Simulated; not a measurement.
# SrRu2As2 (I4/mmm): from the first guess to the electronic structure, part 2 of 2

What volume does SrRu2As2 (I4/mmm) take, and is it a metal or an insulator at this level? The pressure is brought towards zero step by step, and the electronic structure follows.

DFT PBE, scalar-relativistic, plane waves, PAW.

## 4. Bands and density of states at the final cell

input.yaml reads:

```yaml
crystal:
  lattice:
    - [-2.1017096743, 2.1017096743, 5.683760907]
    - [2.1017096743, -2.1017096743, 5.683760907]
    - [2.1017096743, 2.1017096743, -5.683760907]
  atoms:
    - { symbol: Sr, position: [0.0, 0.0, 0.0] }
    - { symbol: As, position: [0.6418489761, 0.6418489761, 0.0] }
    - { symbol: As, position: [0.3581510239, 0.3581510239, 0.0] }
    - { symbol: Ru, position: [0.25, 0.75, 0.5] }
    - { symbol: Ru, position: [0.75, 0.25, 0.5] }
basis:
  ecutwfc: 420
  ecutrho_ratio: 4
kpoints:
  mp_grid: { grid: [14, 14, 14] }
  band_path:
    path:
      - [[0.0, 0.0, 0.0], [0.0, 0.0, 0.5], [0.25, 0.25, 0.25], [0.0, 0.5, 0.0], [0.0, 0.0, 0.0], [0.5, 0.5, -0.5], [0.28418329, 0.71581671, -0.28418329]]
      - [[-0.28418329, 0.28418329, 0.28418329], [0.0, 0.0, 0.0]]
      - [[0.0, 0.0, 0.5], [-0.06836658, 0.06836658, 0.5]]
      - [[0.5, 0.5, -0.06836658], [0.5, 0.5, -0.5]]
    npoints: 14
hamiltonian:
  xc: pbe
scf:
  occupations: { method: gaussian, width: 0.05 }
  n_extra_bands: 22
output:
  forces: true
  stress: true
  eigenvalues: true
  populations: true
  dos: { projected: true, de: 0.02, nscf_kmesh: { grid: [21, 21, 21] } }
  bader: true
```

Launch:

```
dft run input.yaml --threads 2 --pin off --max-ram 5120MiB --backend cpu --events-out ev --progress --plain --runs-dir out
```

Log:

```text
Warning: RAYON_NUM_THREADS=2 ignored (pool sized by the plan → 2); use --threads N
basis.fft_grid_basis auto: the FFT boxes are laid along the combinations [[1, 0, 1], [0, 1, 1], [0, 0, 1]] of the cell's own vectors, 4.203, 4.203 and 6.414 Å long. The dense box has 30×30×45 points. Along the cell's own vectors, as sized, it would have 45×45×45, 2.25 times as many. Of the 16 symmetry operations that the crystal satisfies within crystal.symmetry.tolerance (time reversal apart; of a slab, those that keep its plane) the dense box along the cell's own vectors carries 16, and the one as laid loses 12 of those. basis.fft_grid_basis: typed keeps the cell's own vectors: state it where this run's energies or levels are differenced outside the engine with another run's, or held beside a run that keeps those vectors.
scf.n_extra_bands = 22 over 36 filled bands (N_el = 72.0): the run solves 58 bands
Engine: dft, aarch64-unknown-linux-gnu
Pseudopotentials: kind: paw
Pseudopotential: Sr, paw, valence charge 10, recommended cutoff 420 eV (normal), Sr.paw
Pseudopotential: As, paw, valence charge 15, recommended cutoff 420 eV (normal), As.paw
Pseudopotential: Ru, paw, valence charge 16, recommended cutoff 420 eV (normal), Ru.paw
Functional definition: PBE
  parameter kappa = 0.804
  parameter beta = 0.06672455060314922
  exchange = pbe_x(kappa = kappa, mu = beta*pi^2/3)
  correlation = pbe_c(beta = beta)
Crystal: 5 atoms, lattice volume = 100.425 Å³
Basis set: ecut = 420 eV, 1967 PW (Γ), FFT grids on a1+a3, a2+a3, a3, exchange–correlation on 60×60×90 points (8 copies of the dense FFT grid, shifted against one another)
Bands: 58, of which v1, the nominal top of the filled ones, is band 36 counted from 1 (35 counted from 0)
Symmetry: 16 space group operations
Space group: I4/mmm (ITA 139), of the structure as read, at distance tolerance 4.6e-5 Å
k-points: 244 of 2744
Non-local potential: Sr, projectors of the file, l = 0: 3, l = 1: 2, l = 2: 2
Non-local potential: As, projectors of the file, l = 0: 2, l = 1: 2, l = 2: 3, l = 3: 1
Non-local potential: Ru, projectors of the file, l = 0: 3, l = 1: 2, l = 2: 2, l = 3: 1
PAW form: soft (Blöchl's): semilocal exchange-correlation on the pseudo side does not see the compensation charge
PAW one-centre angular grid: Sr, 110 points (default); XC on 64 Gauss nodes
PAW one-centre angular grid: As, 590 points (default); XC on 64 Gauss nodes
PAW one-centre angular grid: Ru, 590 points (default); XC on 64 Gauss nodes
Initial density: superposition of atomic densities (neutral atoms: chi_scale 0, normalization atom), corrected by the library's trained network
Initial wavefunctions: pseudopotential atomic-orbital guess
Functional: x = pbe(κ = 0.804, μ = 0.2195149727645171), c = pbe(β = 0.06672455060314922)
SCF iter   1: F=—  HF=-25017.155710 eV  |F-HF|=—  |Δ(HF+E_count)|=         —  Δρ=4.26e-3  dr2=5.15e-2  ethr=1.77e-3  ⟨swp⟩=6.7  Hψ=61508  notcnv=0  defer=2083
preconditioner: auto → Kerker (q_TF=auto, 2.581 Å⁻¹)  [metal: Δε(μ)=0.023 eV  Ē_g=13.698 eV  σ=0.050 eV  W_gap=0.25  n_scr=32 (ndim 8)  ℏωp=21.6 eV  f_vac=0.001  D(μ)=1.63/eV (n_scr^D=10)]
SCF iter   2: F=—  HF=-25017.162836 eV  |F-HF|=—  |Δ(HF+E_count)|=   7.13e-3  Δρ=1.91e-3  dr2=5.43e-3  ethr=7.16e-5  ⟨swp⟩=1.9  Hψ=17975  notcnv=0  defer=2725
SCF iter   3: F=—  HF=-25017.162539 eV  |F-HF|=—  |Δ(HF+E_count)|=   2.97e-4  Δρ=9.14e-4  dr2=2.19e-3  ethr=7.55e-6  ⟨swp⟩=1.2  Hψ=10316  notcnv=0  defer=2725
SCF iter   4: F=—  HF=-25017.162312 eV  |F-HF|=—  |Δ(HF+E_count)|=   2.27e-4  Δρ=3.56e-4  dr2=3.41e-4  ethr=3.05e-6  ⟨swp⟩=2.0  Hψ=12526  notcnv=0  defer=2725
SCF iter   5: F=—  HF=-25017.162288 eV  |F-HF|=—  |Δ(HF+E_count)|=   2.44e-5  Δρ=1.80e-4  dr2=9.64e-5  ethr=4.74e-7  ⟨swp⟩=2.2  Hψ=17359  notcnv=0  defer=2725
SCF iter   6: F=—  HF=-25017.162279 eV  |F-HF|=—  |Δ(HF+E_count)|=   9.03e-6  Δρ=7.21e-5  dr2=2.02e-5  ethr=1.34e-7  ⟨swp⟩=2.0  Hψ=16102  notcnv=0  defer=2725
SCF iter   7: F=—  HF=-25017.162275 eV  |F-HF|=—  |Δ(HF+E_count)|=   3.89e-6  Δρ=2.94e-5  dr2=2.46e-6  ethr=2.81e-8  ⟨swp⟩=2.0  Hψ=12951  notcnv=0  defer=2725
SCF iter   8: F=—  HF=-25017.162275 eV  |F-HF|=—  |Δ(HF+E_count)|=   5.06e-7  Δρ=1.25e-5  dr2=6.00e-7  ethr=3.41e-9  ⟨swp⟩=2.1  Hψ=14165  notcnv=0  defer=2725
SCF iter   9: F=—  HF=-25017.162274 eV  |F-HF|=—  |Δ(HF+E_count)|=   1.21e-7  Δρ=6.03e-6  dr2=1.15e-7  ethr=8.33e-10  ⟨swp⟩=1.8  Hψ=12152  notcnv=0  defer=2725
SCF iter  10: F=-25017.162274 eV  HF=-25017.162274 eV  |F-HF|=1.06e-10  |Δ(HF+E_count)|=   2.63e-8  Δρ=7.16e-7  dr2=3.67e-10  ethr=1.39e-10  ⟨swp⟩=12.3  Hψ=75427  notcnv=0
SCF 1 converged in 10 iterations: F = -25017.162274 eV  dr2 = 3.67e-10
NSCF: frozen V_eff on 130 k-points
NSCF: frozen V_eff on 726 k-points
SCF converged after 10 iterations
Free energy (F): -25017.162274 eV
Harris-Foulkes:  -25017.162274 eV  (|F-HF|=1.06e-10)
Internal energy: -25017.160167 eV  (E = F + TS)
E sigma→0 (E₀):  -25017.161221 eV
Entropy (-TS):   -0.002107 eV (-0.421 meV/atom)
Fermi energy:    13.898825 eV
--- Per-component energies (eV) ---
  E_band       = -803.481612
  E_kinetic    = 1487.789589
  E_local      = -8642.115556  (includes V_loc(G=0)·N_el)
  E_nonlocal   = -446.458013
  E_hartree    = 3813.017782
  E_xc         = -714.370938
  E_vxc        = -801.213593  (∫ρ·V_xc dr)
  E_paw        = -13291.511366  (= ΣΔE_a)
  E_vpaw       = -27.519778  (= ΣTr[D̂ρ^β])
  E_aug_tail   = -0.000360  (compensation charges beyond the density's cutoff)
  E_ewald      = -7223.511305
  E_smearing   = -0.002107  (= −TS)
  E_closure    = -0.000000  (closes the sum)
  Σ components = -25017.162274   (vs F -25017.162274, Δ=0.00e0)
--- Forces (eV/Å), atoms counted from 1 ---
  atom   1  Sr    -0.00000000     0.00000000    -0.00000000
  atom   2  As     0.00000000     0.00000000    -0.00031388
  atom   3  As     0.00000000     0.00000000     0.00031388
  atom   4  Ru     0.00000000     0.00000000     0.00000000
  atom   5  Ru     0.00000000    -0.00000000     0.00000000
  max |Σ_I F_I| component: 1.30e-18 eV/Å
--- Stress (GPa, compression-positive) ---
        0.007479      -0.000000       0.000000
       -0.000000       0.007479      -0.000000
        0.000000       0.000000      -0.019055
  P = ⅓ Tr σ = -0.0014 GPa (-0.014 kbar)
--- Band table (eV; the first three rows and the last of 244) ---
  k-point 0: bands = ["-58.3912", "-58.3568", "-28.6074", "-28.6074", "-28.4103", "-28.4103", "-28.3312", "-28.2864", "-21.8918", "-21.8918", "-21.8914", "-21.8863", "-21.8863", "-21.8816", "-21.8799", "-21.8716", "-21.8672", "-21.8653", "-21.6825", "-3.7147", "-3.7147", "-3.6744", "1.3690", "2.8243", "8.0525", "9.3644", "9.3644", "9.7358", "10.1711", "10.9195", "10.9195", "12.7904", "12.9929", "13.6028", "13.7250", "13.7250", "14.7997", "14.9550", "15.7981", "16.6123", "16.6123", "18.2974", "18.4400", "18.7263", "19.5641", "19.7011", "19.8173", "19.8173", "22.5362", "22.5362", "23.2597", "23.2597", "23.7134", "24.1670", "24.7003", "25.7112", "26.3410", "26.7236"]
  k-point 1: bands = ["-58.3904", "-58.3577", "-28.6087", "-28.5968", "-28.4215", "-28.4093", "-28.3299", "-28.2873", "-21.8923", "-21.8919", "-21.8913", "-21.8871", "-21.8868", "-21.8816", "-21.8792", "-21.8717", "-21.8671", "-21.8653", "-21.6817", "-3.7253", "-3.7210", "-3.6718", "1.4330", "2.8314", "8.1363", "9.2335", "9.4127", "9.7643", "10.2620", "10.7687", "10.9583", "12.7471", "12.9965", "13.4819", "13.5819", "13.6181", "14.7243", "15.0161", "15.7656", "16.4559", "16.8510", "18.2518", "18.6252", "18.9086", "18.9594", "19.6431", "20.1137", "20.5612", "21.9627", "22.6138", "22.7092", "23.3964", "23.4903", "24.6580", "24.7302", "26.3161", "26.4849", "26.9054"]
  k-point 2: bands = ["-58.3879", "-58.3600", "-28.6124", "-28.5671", "-28.4529", "-28.4067", "-28.3263", "-28.2899", "-21.8935", "-21.8924", "-21.8912", "-21.8889", "-21.8878", "-21.8818", "-21.8778", "-21.8719", "-21.8670", "-21.8653", "-21.6794", "-3.7527", "-3.7385", "-3.6648", "1.6086", "2.8525", "8.3345", "8.9903", "9.5491", "9.8603", "10.3486", "10.4761", "11.0439", "12.6558", "12.9538", "13.1926", "13.2574", "13.3456", "14.5733", "15.1335", "15.4165", "16.6650", "17.4164", "17.9230", "18.3741", "18.8179", "19.3242", "19.6825", "20.7049", "21.1759", "21.2559", "22.6114", "22.6453", "23.2877", "23.7670", "24.6500", "25.0663", "26.0937", "27.4692", "27.5305"]
  k-point 243: bands = ["-58.3912", "-58.3568", "-28.6073", "-28.6073", "-28.4103", "-28.4103", "-28.3313", "-28.2863", "-21.8896", "-21.8896", "-21.8896", "-21.8885", "-21.8885", "-21.8835", "-21.8801", "-21.8714", "-21.8670", "-21.8655", "-21.6819", "-3.7132", "-3.7132", "-3.7038", "1.9434", "2.1909", "8.1342", "9.3489", "9.3489", "9.7234", "10.1808", "10.7713", "10.7713", "12.2253", "13.6107", "13.9929", "13.9929", "14.1917", "14.6441", "14.9550", "16.1868", "17.1172", "17.5032", "17.5032", "18.2316", "18.8746", "18.8746", "19.1505", "19.4216", "19.7361", "20.2422", "20.2422", "21.5900", "25.0334", "26.2630", "26.3576", "27.1436", "27.1760", "27.1760", "27.4340"]
--- Löwdin populations: 5 sites ---
  site symbol       q [e]
     0     Sr      8.4007
     1     As     15.3608
     2     As     15.3608
     3     Ru     16.1239
     4     Ru     16.1239
  spilling = 0.008748 (of n_electrons = 72.000000)
--- Bader charges: 5 sites ---
  site symbol  charge [e]  shift [e]
     0     Sr      1.3951     0.0000
     1     As     -0.4378     0.0019
     2     As     -0.4378     0.0019
     3     Ru     -0.2598     0.0019
     4     Ru     -0.2597     0.0019
  estimated error of the sums over rays = 9.8e-4 e
```

Wall time 3 min (2 threads of Arm Neoverse V1, shared host); peak memory 2.2 GiB.

This gives: volume 20.085 Å³/atom, pressure 0.00 GPa, no gap.

From the band file, the three levels under and over the Fermi level at the path's corners (eV, zero at the Fermi level):

```csv
point,filled,empty
Γ,-0.30 -0.17 -0.17,0.90 1.06 1.90
X,-0.69 -0.68 -0.45,1.22 1.35 4.49
P,-0.69 -0.69 -0.45,1.29 1.29 4.89
N,-1.84 -1.24 -0.84,1.17 1.44 1.99
M,-3.13 -1.67 -0.29,0.09 0.09 0.29
S,-1.67 -1.50 -0.13,0.96 1.23 2.47
S0,-1.67 -1.50 -0.13,0.96 1.23 2.47
R,-0.62 -0.40 -0.26,1.23 1.43 4.57
G,-0.62 -0.40 -0.26,1.23 1.43 4.57
```

Bands that cross the Fermi level on the path (counted from 0), with the number of crossings: 33: 3, 34: 3, 35: 3, 36: 3, 37: 3.

The density of states, summed over windows 1 eV wide (Fermi level at zero):

```
from  to  total  Ru 4d  As 4p
  -7  -6   0.00   0.00   0.00
  -6  -5   2.43   0.73   1.24
  -5  -4   4.00   1.66   1.98
  -4  -3   5.39   2.56   2.55
  -3  -2   3.25   2.47   0.53
  -2  -1   4.92   4.30   0.29
  -1   0   3.93   3.06   0.51
   0   1   1.91   0.81   0.55
   1   2   4.19   2.14   1.13
   2   3   1.86   0.47   0.61
   3   4   2.48   0.35   0.50
   4   5   4.79   0.40   0.50
   5   6   4.30   0.21   0.35
```

The projection uses the shells of the potentials' files: it has no valence p orbitals on Sr, Ru, nor d on Sr, so such weight is missing from the shares.

## 5. What came out

What follows sums up all 2 parts. Changes of volume or cell count from the first structure of part 1.

```
                 quantity                                                                       value
              space group                                                            I4/mmm (No. 139)
        conventional cell  a = 4.203 Å, b = 4.203 Å, c = 11.368 Å, α = 90.00°, β = 90.00°, γ = 90.00°
                   volume                                                              20.085 Å³/atom
                 pressure                                                                    0.00 GPa
                      gap                                                                none (metal)
states at the Fermi level                                                         1.7 per eV per cell
            Bader charges                                              Sr +1.40; As -0.44; Ru -0.26 e
```

What this shows: Over the one relaxation shown the cell moved from 19.87 to 20.08 Å³/atom, a change of +1.1 %, where the pressure is zero within 0.01 GPa. There is no gap at this level of theory; the largest share of the states at the Fermi level is Ru 4d (61 % of the projected weight, then As 4p with 30 %). Sr gives up the most charge, +1.40 e by Bader's partition. Against the measured lattice constant a of SrRu2As2, 4.1713 Å (powder; “Magnetic, Thermal, and Transport Properties of Layered Arsenides BaRu2As2 and SrRu2As2”, 2009, arxiv:0901.4582), the calculated 4.203 Å is off by +0.8 %. The calculation is for 0 K without zero-point motion. Against the measured lattice constant c of SrRu2As2, 11.1845 Å (powder; “Magnetic, Thermal, and Transport Properties of Layered Arsenides BaRu2As2 and SrRu2As2”, 2009, arxiv:0901.4582), the calculated 11.368 Å is off by +1.6 %.
